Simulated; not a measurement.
# CuO: convergence and cost

The task, for CuO: see how the SCF method moves the results.

Method: DFT PBEsol, scalar-relativistic, plane waves, PAW.

1 further run of the same task is left out (set aside as unsound or not needed). Runs told in other sessions of the task aren't counted.

### Step 1. Starting point

The structure is orthorhombic, space group Cccm (No. 66). Conventional cell: a = 3.982 Å, b = 4.307 Å, c = 5.156 Å, α = 90.00°, β = 90.00°, γ = 90.00°. Cu (site symmetry 2/m) is surrounded by 4 O at 1.95 Å. O (site symmetry 222) is surrounded by 4 Cu at 1.95 Å.

Coordinates:

```
CELL_PARAMETERS angstrom
1.99097 -2.15355 0.00000
1.99097 2.15355 0.00000
0.00000 0.00000 5.15593
ATOMIC_POSITIONS crystal
Cu 0.00000 0.50000 0.00000
Cu 0.50000 0.00000 0.50000
O 0.50000 0.50000 0.25000
O 0.50000 0.50000 0.75000
```

The structure comes from the Materials Project (structure only); it is used as listed.

### Step 2. The base run, which the others are set against

input.yaml reads:

```yaml
crystal:
  lattice:
    - [1.990968, -2.15355, 0.0]
    - [1.990968, 2.15355, 0.0]
    - [0.0, 0.0, 5.155928]
  atoms:
    - { symbol: Cu, position: [0.0, 0.5, 0.0] }
    - { symbol: Cu, position: [0.5, 0.0, 0.5] }
    - { symbol: O, position: [0.5, 0.5, 0.25] }
    - { symbol: O, position: [0.5, 0.5, 0.75] }
basis:
  ecutwfc: 420
kpoints:
  mp_grid: { grid: [14, 14, 8] }
hamiltonian:
  xc: pbesol
scf:
  occupations: { method: gaussian, width: 0.1 }
output:
  forces: true
  stress: true
  eigenvalues: true
  populations: true
  write_density: true
  write_potential: true
  elf: true
  volumetric_format: npy
```


### Step 3. SCF method: broyden

input.yaml: that of step 2 with these lines changed.

```diff
@@ -18,2 +18,6 @@
   occupations: { method: gaussian, width: 0.1 }
+  mixing: { algorithm: broyden }
+  max_iter: 120
+  lower_state_search: "off"
+  initial_density: { chi_scale: 0, normalization: atom }
 output:
@@ -22,6 +26 @@
   eigenvalues: true
-  populations: true
-  write_density: true
-  write_potential: true
-  elf: true
-  volumetric_format: npy
```

Launch:

```
> dft run input.yaml --threads 1 --pin off --max-ram 2560MiB --backend cpu --events-out ev --progress --plain --runs-dir out
```

Log, cut to the lines that bear on the results:

```text
Warning: RAYON_NUM_THREADS=1 ignored (pool sized by the plan → 1); use --threads N
[...]
Pseudopotentials: kind: paw
Pseudopotential: Cu, paw, valence charge 19, recommended cutoff 420 eV (normal), Cu.paw
Pseudopotential: O, paw, valence charge 6, recommended cutoff 420 eV (normal), O.paw
Functional definition: PBEsol
[...]
Crystal: 4 atoms, lattice volume = 44.214 Å³
Basis set: ecut = 420 eV, 841 PW (Γ), exchange–correlation on 40×40×72 points (8 copies of the dense FFT grid, shifted against one another)
Bands: 30, of which v1, the nominal top of the filled ones, is band 25 counted from 1 (24 counted from 0)
Symmetry: 8 space group operations
Space group: Cccm (ITA 66), of the structure as read, at distance tolerance 3.5e-5 Å
k-points: 285 of 1568
[...]
SCF iter   1: F=—  HF=-14302.722941 eV  |F-HF|=—  |Δ(HF+E_count)|=         —  Δρ=3.04e-1  dr2=3.30e1  ethr=3.10e-3  ⟨swp⟩=4.6  Hψ=28516  notcnv=0
[...]
SCF iter  15: F=-14296.522216 eV  HF=-14296.522216 eV  |F-HF|=7.45e-9  |Δ(HF+E_count)|=   2.37e-8  Δρ=5.27e-6  dr2=7.65e-9  ethr=2.00e-10  ⟨swp⟩=5.5  Hψ=30103  notcnv=0
[...]
SCF converged after 15 iterations
Stability not checked: this state was not tested for a lower state beside it, because the mixer in use, unlike msr1, does not test its closes by its own steps (another_mixer; see scf.mixing.algorithm and scf.lower_state_search)
Free energy (F): -14296.522216 eV
[...]
E sigma→0 (E₀):  -14296.515696 eV
Entropy (-TS):   -0.013041 eV (-3.260 meV/atom)
Fermi energy:    10.740223 eV
[...]
--- Forces (eV/Å), atoms counted from 1 ---
  atom   1  Cu     0.00000000     0.00000000     0.00000000
  atom   2  Cu     0.00000000    -0.00000000     0.00000000
  atom   3  O      0.00000000     0.00000000     0.00000000
  atom   4  O      0.00000000     0.00000000    -0.00000000
[...]
--- Stress (GPa, compression-positive) ---
       -4.498864      -0.000000       0.000000
       -0.000000      -6.120228      -0.000000
        0.000000      -0.000000      -7.541522
  P = ⅓ Tr σ = -6.0535 GPa (-60.535 kbar)
--- Band table (eV; the first three rows and the last of 285) ---
[...]
```

Run time: 11 s. Hardware: 1 thread of Oxide Virtual Turin-like (Zen 5), shared host; peak memory 0.54 GiB.

Read-out: -3574.1289 eV/atom at zero smearing, pressure -6.05 GPa and no gap on the mesh.

### Step 4. SCF method set to msr1

input.yaml: that of step 3 with these lines changed.

```diff
@@ -18,3 +18,3 @@
   occupations: { method: gaussian, width: 0.1 }
-  mixing: { algorithm: broyden }
+  mixing: { algorithm: msr1 }
   max_iter: 120
```

Launch:

```
> dft run input.yaml --threads 1 --pin off --max-ram 2560MiB --backend cpu --events-out ev --progress --plain --runs-dir out
```

Log, cut to the lines that bear on the results:

```text
Warning: RAYON_NUM_THREADS=1 ignored (pool sized by the plan → 1); use --threads N
[...]
Pseudopotentials: kind: paw
Pseudopotential: Cu, paw, valence charge 19, recommended cutoff 420 eV (normal), Cu.paw
Pseudopotential: O, paw, valence charge 6, recommended cutoff 420 eV (normal), O.paw
Functional definition: PBEsol
[...]
Crystal: 4 atoms, lattice volume = 44.214 Å³
Basis set: ecut = 420 eV, 841 PW (Γ), exchange–correlation on 40×40×72 points (8 copies of the dense FFT grid, shifted against one another)
Bands: 30, of which v1, the nominal top of the filled ones, is band 25 counted from 1 (24 counted from 0)
Symmetry: 8 space group operations
Space group: Cccm (ITA 66), of the structure as read, at distance tolerance 3.5e-5 Å
k-points: 285 of 1568
[...]
SCF iter   1: F=—  HF=-14302.723059 eV  |F-HF|=—  |Δ(HF+E_count)|=         —  Δρ=3.04e-1  dr2=3.30e1  ethr=3.10e-3  ⟨swp⟩=4.6  Hψ=28516  notcnv=0
[...]
the search or the solves at the SCF's close seem to have found levels that the self-consistency loop had missed (the run counts 1). By its estimate they hold under 1e-12 electrons; where the run keeps them, the occupations were computed again with them
[...]
SCF converged after 11 iterations
Free energy (F): -14296.522216 eV
[...]
E sigma→0 (E₀):  -14296.515696 eV
Entropy (-TS):   -0.013041 eV (-3.260 meV/atom)
Fermi energy:    10.740272 eV
[...]
--- Forces (eV/Å), atoms counted from 1 ---
  atom   1  Cu    -0.00000000     0.00000000    -0.00000000
  atom   2  Cu     0.00000000     0.00000000     0.00000000
  atom   3  O      0.00000000     0.00000000     0.00000000
  atom   4  O      0.00000000     0.00000000    -0.00000000
[...]
--- Stress (GPa, compression-positive) ---
       -4.498696      -0.000000       0.000000
       -0.000000      -6.120065      -0.000000
        0.000000      -0.000000      -7.541500
  P = ⅓ Tr σ = -6.0534 GPa (-60.534 kbar)
--- Band table (eV; the first three rows and the last of 285) ---
[...]
```

Wall time 10 s (1 thread of Oxide Virtual Turin-like (Zen 5), shared host); peak memory 0.55 GiB.

Read-out: -3574.1289 eV/atom at zero smearing, pressure -6.05 GPa and no gap on the mesh.

### Step 5. SCF method set to direct-min

input.yaml: that of step 4 with these lines changed.

```diff
@@ -18,6 +18,3 @@
   occupations: { method: gaussian, width: 0.1 }
-  mixing: { algorithm: msr1 }
-  max_iter: 120
-  lower_state_search: "off"
-  initial_density: { chi_scale: 0, normalization: atom }
+  algorithm: direct_min
 output:
```

Launch:

```
> dft run input.yaml --threads 1 --pin off --max-ram 2560MiB --backend cpu --events-out ev --progress --plain --runs-dir out
```

Log, cut to the lines that bear on the results:

```text
Warning: RAYON_NUM_THREADS=1 ignored (pool sized by the plan → 1); use --threads N
[...]
Pseudopotentials: kind: paw
Pseudopotential: Cu, paw, valence charge 19, recommended cutoff 420 eV (normal), Cu.paw
Pseudopotential: O, paw, valence charge 6, recommended cutoff 420 eV (normal), O.paw
Functional definition: PBEsol
[...]
Crystal: 4 atoms, lattice volume = 44.214 Å³
Basis set: ecut = 420 eV, 841 PW (Γ), exchange–correlation on 40×40×72 points (8 copies of the dense FFT grid, shifted against one another)
Bands: 30, of which v1, the nominal top of the filled ones, is band 25 counted from 1 (24 counted from 0)
Symmetry: 8 space group operations
Space group: Cccm (ITA 66), of the structure as read, at distance tolerance 3.5e-5 Å
k-points: 285 of 1568
[...]
SCF iter   1: F=—  HF=-14296.555825 eV  |F-HF|=—  |Δ(HF+E_count)|=         —  Δρ=1.92e-2  dr2=1.14e-1  ethr=1.77e-3  ⟨swp⟩=8.6  Hψ=36564  notcnv=1
[...]
SCF converged after 4 iterations
Stability not checked: this state was not tested for a lower state beside it, because a direct minimisation reached the state, and no test of it is asked (direct_minimisation; see scf.lower_state_search)
Free energy (F): -14296.522216 eV
[...]
E sigma→0 (E₀):  -14296.515696 eV
Entropy (-TS):   -0.013041 eV (-3.260 meV/atom)
Fermi energy:    10.740334 eV
[...]
--- Forces (eV/Å), atoms counted from 1 ---
  atom   1  Cu     0.00000000     0.00000000    -0.00000000
  atom   2  Cu     0.00000000     0.00000000     0.00000000
  atom   3  O      0.00000000     0.00000000     0.00000000
  atom   4  O      0.00000000     0.00000000    -0.00000000
[...]
--- Stress (GPa, compression-positive) ---
       -4.499073      -0.000000       0.000000
       -0.000000      -6.120440      -0.000000
        0.000000      -0.000000      -7.541571
  P = ⅓ Tr σ = -6.0537 GPa (-60.537 kbar)
--- Band table (eV; the first three rows and the last of 285) ---
[...]
```

It took 24 s on 1 thread of Oxide Virtual Turin-like (Zen 5), shared host; peak memory 1.2 GiB.

Read-out: -3574.1289 eV/atom at zero smearing, pressure -6.05 GPa and no gap on the mesh.

### Step 6. SCF method: davidson

input.yaml: that of step 5 with these lines changed.

```diff
@@ -18,3 +18,3 @@
   occupations: { method: gaussian, width: 0.1 }
-  algorithm: direct_min
+  eigensolver: { kind: davidson }
 output:
```

Launch:

```
> dft run input.yaml --threads 1 --pin off --max-ram 2560MiB --backend cpu --events-out ev --progress --plain --runs-dir out
```

Log, cut to the lines that bear on the results:

```text
Warning: RAYON_NUM_THREADS=1 ignored (pool sized by the plan → 1); use --threads N
[...]
Pseudopotentials: kind: paw
Pseudopotential: Cu, paw, valence charge 19, recommended cutoff 420 eV (normal), Cu.paw
Pseudopotential: O, paw, valence charge 6, recommended cutoff 420 eV (normal), O.paw
Functional definition: PBEsol
[...]
Crystal: 4 atoms, lattice volume = 44.214 Å³
Basis set: ecut = 420 eV, 841 PW (Γ), exchange–correlation on 40×40×72 points (8 copies of the dense FFT grid, shifted against one another)
Bands: 30, of which v1, the nominal top of the filled ones, is band 25 counted from 1 (24 counted from 0)
Symmetry: 8 space group operations
Space group: Cccm (ITA 66), of the structure as read, at distance tolerance 3.5e-5 Å
k-points: 285 of 1568
[...]
SCF iter   1: F=—  HF=-14296.555950 eV  |F-HF|=—  |Δ(HF+E_count)|=         —  Δρ=1.92e-2  dr2=1.14e-1  ethr=1.77e-3  ⟨swp⟩=8.6  Hψ=36564  notcnv=1
[...]
SCF iter   8: F=-14296.522216 eV  HF=-14296.522216 eV  |F-HF|=7.25e-9  |Δ(HF+E_count)|=   5.94e-9  Δρ=4.93e-6  dr2=7.34e-9  ethr=8.17e-11  ⟨swp⟩=3.9  Hψ=20522  notcnv=0
[...]
SCF converged after 8 iterations
Free energy (F): -14296.522216 eV
[...]
E sigma→0 (E₀):  -14296.515696 eV
Entropy (-TS):   -0.013041 eV (-3.260 meV/atom)
Fermi energy:    10.740278 eV
[...]
--- Forces (eV/Å), atoms counted from 1 ---
  atom   1  Cu     0.00000000     0.00000000     0.00000000
  atom   2  Cu     0.00000000    -0.00000000     0.00000000
  atom   3  O      0.00000000     0.00000000     0.00000000
  atom   4  O      0.00000000     0.00000000    -0.00000000
[...]
--- Stress (GPa, compression-positive) ---
       -4.499139      -0.000000       0.000000
       -0.000000      -6.120589      -0.000000
        0.000000      -0.000000      -7.541933
  P = ⅓ Tr σ = -6.0539 GPa (-60.539 kbar)
--- Band table (eV; the first three rows and the last of 285) ---
[...]
```

It took 11 s on 1 thread of Oxide Virtual Turin-like (Zen 5), shared host; peak memory 0.52 GiB.

This run gives -3574.1289 eV/atom at zero smearing, pressure -6.05 GPa and no gap on the mesh.

### Step 7. Summary: the SCF method

Broyden and MSR1 are mixers and start from plain atomic densities here; direct minimisation and the Davidson eigensolver start from the program's default start, so the two pairs are not like for like.

```tsv
SCF method	converged	SCF cycles	energy above the lowest (meV/atom)	CPU time
broyden	yes	15	0.00	11 s
msr1	yes	11	0.00	10 s
direct-min	yes	4	0.00	24 s
davidson	yes	8	0.00	11 s
```

CPU times come from a shared host, so they are rough.

Residual dr2 (eV) at cycles 1, 3, 5 and 9:

```tsv
SCF method	1	3	5	9
broyden	3.3e+01	2.9e+00	2.5e-01	1.8e-03
msr1	3.3e+01	1.7e+00	2.4e-02	3.6e-06
direct-min	1.1e-01	9.6e-06	done	done
davidson	1.1e-01	1.5e-02	1.3e-04	done
```

### Step 8. Summary of results

```
                 quantity              value
fewest cycles, SCF method  4 with direct-min
```

In words: For the SCF method, the fewest cycles, 4, come with direct-min; the most, 15, with broyden. Cycles differ in cost: the least time, 10 s, goes to msr1, and the two pairs had different starts. All converged runs end on the same energy: here the setting changes the path, not the answer. Spin polarisation is off in the runs that give these values; a magnetic solution could lie lower.
